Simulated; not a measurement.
**Rb3Ag: candidate structures**

Aim: relax 2 candidate structures of Rb3Ag by the same steps and rank them by energy.

Computed with an electronic-structure code (DFT PBE, scalar-relativistic, plane waves, PAW, unless a step's input says otherwise).

3 further runs of the same task are left out: 1 for a known fault of the program, 2 that didn't finish.

## (1) The system as given

The structure is cubic, space group Pm-3m (No. 221). Conventional cell: a = 6.136 Å, b = 6.136 Å, c = 6.136 Å, α = 90.00°, β = 90.00°, γ = 90.00°. Rb (site symmetry 4/mmm) is surrounded by 8 Rb at 4.34 Å and 4 Ag at 4.34 Å. Ag (site symmetry m-3m) has 12 Rb at 4.34 Å as nearest neighbours.

Coordinates:

```xyz
4
Lattice="6.1361 0.0000 0.0000 0.0000 6.1361 0.0000 0.0000 0.0000 6.1361" Properties=species:S:1:pos:R:3 pbc="T T T"
Rb    0.0000    3.0681    3.0681
Rb    3.0681    0.0000    3.0681
Rb    3.0681    3.0681    0.0000
Ag    0.0000    0.0000    0.0000
```

This is candidate A: structure listed in a database for this formula (Pm-3m, No. 221).

## (2) Quick check of gap, pressure and forces (candidate A)

Input file input.yaml:

```yaml
crystal:
  lattice:
    - [6.136148, 0.0, 0.0]
    - [0.0, 6.136148, 0.0]
    - [0.0, 0.0, 6.136148]
  atoms:
    - { symbol: Rb, position: [0.0, 0.5, 0.5] }
    - { symbol: Rb, position: [0.5, 0.0, 0.5] }
    - { symbol: Rb, position: [0.5, 0.5, 0.0] }
    - { symbol: Ag, position: [0.0, 0.0, 0.0] }
basis:
  ecutwfc: 420
kpoints:
  mp_grid: { grid: [4, 4, 4] }
hamiltonian:
  xc: pbe
scf:
  occupations: { method: gaussian, width: 0.1 }
  lower_state_search: "off"
output:
  forces: true
  stress: true
  eigenvalues: true
```

Command:

```bash
dft run input.yaml --threads 1 --pin off --max-ram 2560MiB --backend cpu --events-out ev --progress --plain --runs-dir out
```

Log, shortened:

```text
[...]
SCF converged after 7 iterations
Free energy (F): -17392.099941 eV
[...]
E sigma→0 (E₀):  -17392.094875 eV
Entropy (-TS):   -0.010132 eV (-2.533 meV/atom)
Fermi energy:    4.051442 eV
[...]
--- Forces (eV/Å), atoms counted from 1 ---
  atom   1  Rb     0.00000000     0.00000000    -0.00000000
  atom   2  Rb    -0.00000000    -0.00000000    -0.00000000
  atom   3  Rb     0.00000000    -0.00000000     0.00000000
  atom   4  Ag     0.00000000     0.00000000     0.00000000
[...]
--- Stress (GPa, compression-positive) ---
       -0.022081       0.000000       0.000000
        0.000000      -0.022081       0.000000
        0.000000       0.000000      -0.022081
  P = ⅓ Tr σ = -0.0221 GPa (-0.221 kbar)
--- Band table (eV; the first three rows and the last of 10) ---
  k-point 0: bands = ["-87.4438", "-50.9324", "-50.9324", "-50.9324", "-24.8616", "-24.8318", "-24.8318", "-9.0881", "-9.0881", "-9.0881", "-8.9050", "-8.9050", "-8.9050", "-8.8286", "-8.8286", "-8.8286", "0.1643", "0.1643", "0.1794", "0.1794", "0.1794", "1.0999", "3.6661", "5.5250", [...]
[...]
```

Wall time 1.8 s (1 thread of Intel Xeon 6975P-C (Granite Rapids), shared host); peak memory 0.45 GiB.

Read-out: pressure 0.0 GPa, largest force 0.00 eV/Å, gap on this mesh none (metal). By this gap the next run takes a mesh of 8×8×8.

## (3) Relaxing cell and atoms (candidate A)

Changes to input.yaml since step 2:

```diff
@@ -13,3 +13,3 @@
 kpoints:
-  mp_grid: { grid: [4, 4, 4] }
+  mp_grid: { grid: [8, 8, 8] }
 hamiltonian:
@@ -18,3 +18,2 @@
   occupations: { method: gaussian, width: 0.1 }
-  lower_state_search: "off"
 output:
@@ -23 +22,6 @@
   eigenvalues: true
+relax:
+  adjacent_minimum: "off"
+  f_tol: 0.01
+  max_steps: 80
+  cell: { stress_tol: 0.05 }
```

Command:

```bash
dft run input.yaml --threads 1 --pin off --max-ram 2560MiB --backend cpu --events-out ev --progress --plain --runs-dir out
```

Log, shortened:

```text
Warning: RAYON_NUM_THREADS=1 ignored (pool sized by the plan → 1); use --threads N
[...]
Pseudopotentials: kind: paw
Pseudopotential: Rb, paw, valence charge 9, recommended cutoff 420 eV (normal), Rb.paw
Pseudopotential: Ag, paw, valence charge 19, recommended cutoff 420 eV (normal), Ag.paw
Functional definition: PBE
[...]
Crystal: 4 atoms, lattice volume = 231.040 Å³
Basis set: ecut = 420 eV, 4553 PW (Γ), exchange–correlation on 90×90×90 points (8 copies of the dense FFT grid, shifted against one another)
Bands: 28, of which v1, the nominal top of the filled ones, is band 23 counted from 1 (22 counted from 0)
Symmetry: 48 space group operations
Space group: Pm-3m (ITA 221), of the structure as read, at distance tolerance 6.1e-5 Å
k-points: 35 of 512
[...]
SCF iter   1: F=—  HF=-17392.107468 eV  |F-HF|=—  |Δ(HF+E_count)|=         —  Δρ=1.46e-3  dr2=1.72e-2  ethr=1.77e-3  ⟨swp⟩=6.3  Hψ=4203  notcnv=0
[...]
  atom   1  Rb     0.00000000    -0.00000000     0.00000000
  atom   2  Rb     0.00000000    -0.00000000     0.00000000
  atom   3  Rb     0.00000000    -0.00000000    -0.00000000
  atom   4  Ag     0.00000000    -0.00000000     0.00000000
[...]
--- Stress (GPa, compression-positive) ---
       -0.000495       0.000000       0.000000
       -0.000000      -0.000495       0.000000
        0.000000       0.000000      -0.000495
  P = ⅓ Tr σ = -0.0005 GPa (-0.005 kbar)
--- Band table (eV; the first three rows and the last of 35) ---
[... band rows left out ...]
[...]
--- Relaxed structure (1 steps of the walk, 1 accepted, 1 SCFs on fresh bases) ---
  F+E_penalty+E_count = -17392.10745189 eV   max|allowed force component| = 6.245e-30 eV/Å   (the final SCF, on the basis selected at the relaxed cell)
  cell:  # Å, volume = 231.0402 Å³
    - [6.136148, 0.0, 0.0]
    - [0.0, 6.136148, 0.0]
    - [0.0, 0.0, 6.136148]
  atoms:
    - { symbol: Rb, position: [0.0, 0.5, 0.5] }
    - { symbol: Rb, position: [0.5, 0.0, 0.5] }
    - { symbol: Rb, position: [0.5, 0.5, 0.0] }
    - { symbol: Ag, position: [0.0, 0.0, 0.0] }
```

Run time: 12 s. Hardware: 1 thread of Intel Xeon 6975P-C (Granite Rapids), shared host; peak memory 0.56 GiB.

Relaxation path:

```csv
step,energy from step 1 (eV/cell),largest force component (eV/Å),pressure (GPa),volume (Å³)
1,0.0000,0.0000,0.00,231.04
2,0.0000,0.0000,0.00,231.04
```

Step 1 is the start. Step 2 repeats the geometry before it on a plane-wave basis chosen anew for that cell, so its energy need not be comparable with the rows above.

|  | before | after | change |
| --- | --- | --- | --- |
| a (Å) | 6.136 | 6.136 | 0.0 % |
| b (Å) | 6.136 | 6.136 | 0.0 % |
| c (Å) | 6.136 | 6.136 | 0.0 % |
| volume (Å³/atom) | 57.76 | 57.76 | 0.0 % |
| shortest distance (Å) | 4.339 | 4.339 | 0.0 % |
| space group (0.01 Å) | Pm-3m | Pm-3m | same |

The run keeps the 48 symmetry operations of the start, so it could not have lowered the symmetry.

## (4) Candidate B: anti-BiF3 (D0_3) type (Fm-3m, No. 225)

The structure is cubic, space group Fm-3m (No. 225). Conventional cell: a = 9.916 Å, b = 9.916 Å, c = 9.916 Å, α = 90.00°, β = 90.00°, γ = 90.00°. Rb (site symmetry m-3m) is surrounded by 8 Rb at 4.29 Å. Around Rb (site symmetry -43m) lie 4 Rb at 4.29 Å and 4 Ag at 4.29 Å. Ag (site symmetry m-3m) has 8 Rb at 4.29 Å as nearest neighbours.

```cif
data_structure
_symmetry_space_group_name_H-M 'P 1'
_symmetry_Int_Tables_number 1
_cell_length_a 7.0116
_cell_length_b 7.0116
_cell_length_c 7.0116
_cell_angle_alpha 60.000
_cell_angle_beta 60.000
_cell_angle_gamma 60.000
_cell_volume 243.74
loop_
_atom_site_label
_atom_site_type_symbol
_atom_site_fract_x
_atom_site_fract_y
_atom_site_fract_z
_atom_site_occupancy
Rb1 Rb 0.50000 0.50000 0.50000 1
Rb2 Rb 0.25000 0.25000 0.25000 1
Rb3 Rb 0.75000 0.75000 0.75000 1
Ag1 Ag 0.00000 0.00000 0.00000 1
```

## (5) Quick check of gap, pressure and forces (candidate B)

Input file input.yaml:

```yaml
crystal:
  lattice:
    - [0.0, 4.9579441076, 4.9579441076]
    - [4.9579441076, 0.0, 4.9579441076]
    - [4.9579441076, 4.9579441076, 0.0]
  atoms:
    - { symbol: Rb, position: [0.5, 0.5, 0.5] }
    - { symbol: Rb, position: [0.25, 0.25, 0.25] }
    - { symbol: Rb, position: [0.75, 0.75, 0.75] }
    - { symbol: Ag, position: [0.0, 0.0, 0.0] }
basis:
  ecutwfc: 420
kpoints:
  mp_grid: { grid: [4, 4, 4] }
hamiltonian:
  xc: pbe
scf:
  occupations: { method: gaussian, width: 0.1 }
  lower_state_search: "off"
output:
  forces: true
  stress: true
  eigenvalues: true
```

Command:

```bash
dft run input.yaml --threads 1 --pin off --max-ram 2560MiB --backend cpu --events-out ev --progress --plain --runs-dir out
```

Log, shortened:

```text
Warning: RAYON_NUM_THREADS=1 ignored (pool sized by the plan → 1); use --threads N
[...]
[... 4 set-up lines as earlier in the session ...]
[...]
Crystal: 4 atoms, lattice volume = 243.745 Å³
Basis set: ecut = 420 eV, 4693 PW (Γ), exchange–correlation on 96×96×96 points (8 copies of the dense FFT grid, shifted against one another)
Bands: 28, of which v1, the nominal top of the filled ones, is band 23 counted from 1 (22 counted from 0)
[... 1 set-up line as earlier in the session ...]
Space group: Fm-3m (ITA 225), of the structure as read, at distance tolerance 6.2e-5 Å
k-points: 8 of 64
[...]
SCF iter   1: F=—  HF=-17391.984589 eV  |F-HF|=—  |Δ(HF+E_count)|=         —  Δρ=1.07e-3  dr2=1.35e-2  ethr=1.77e-3  ⟨swp⟩=6.2  Hψ=941  notcnv=0
[...]
SCF iter   7: F=-17391.984072 eV  HF=-17391.984072 eV  |F-HF|=1.66e-9  |Δ(HF+E_count)|=   1.27e-7  Δρ=8.84e-7  dr2=3.68e-9  ethr=2.17e-10  ⟨swp⟩=8.4  Hψ=1040  notcnv=0
[...]
SCF converged after 7 iterations
Free energy (F): -17391.984072 eV
[...]
E sigma→0 (E₀):  -17391.974701 eV
Entropy (-TS):   -0.018743 eV (-4.686 meV/atom)
Fermi energy:    3.614748 eV
[...]
--- Forces (eV/Å), atoms counted from 1 ---
  atom   1  Rb    -0.00000000     0.00000000    -0.00000000
  atom   2  Rb     0.00000000     0.00000000    -0.00000000
  atom   3  Rb     0.00000000    -0.00000000     0.00000000
  atom   4  Ag    -0.00000000     0.00000000     0.00000000
[...]
--- Stress (GPa, compression-positive) ---
       -0.365513       0.000000       0.000000
        0.000000      -0.365513       0.000000
        0.000000      -0.000000      -0.365513
  P = ⅓ Tr σ = -0.3655 GPa (-3.655 kbar)
--- Band table (eV; the first three rows and the last of 8) ---
[... band rows left out ...]
[...]
```

It took 1.6 s on 1 thread of Intel Xeon 6975P-C (Granite Rapids), shared host; peak memory 0.46 GiB.

Read-out: pressure -0.4 GPa, largest force 0.00 eV/Å, gap on this mesh none (metal). By this gap the next run takes a mesh of 8×8×8.

(Continued in part 2 of 2.)
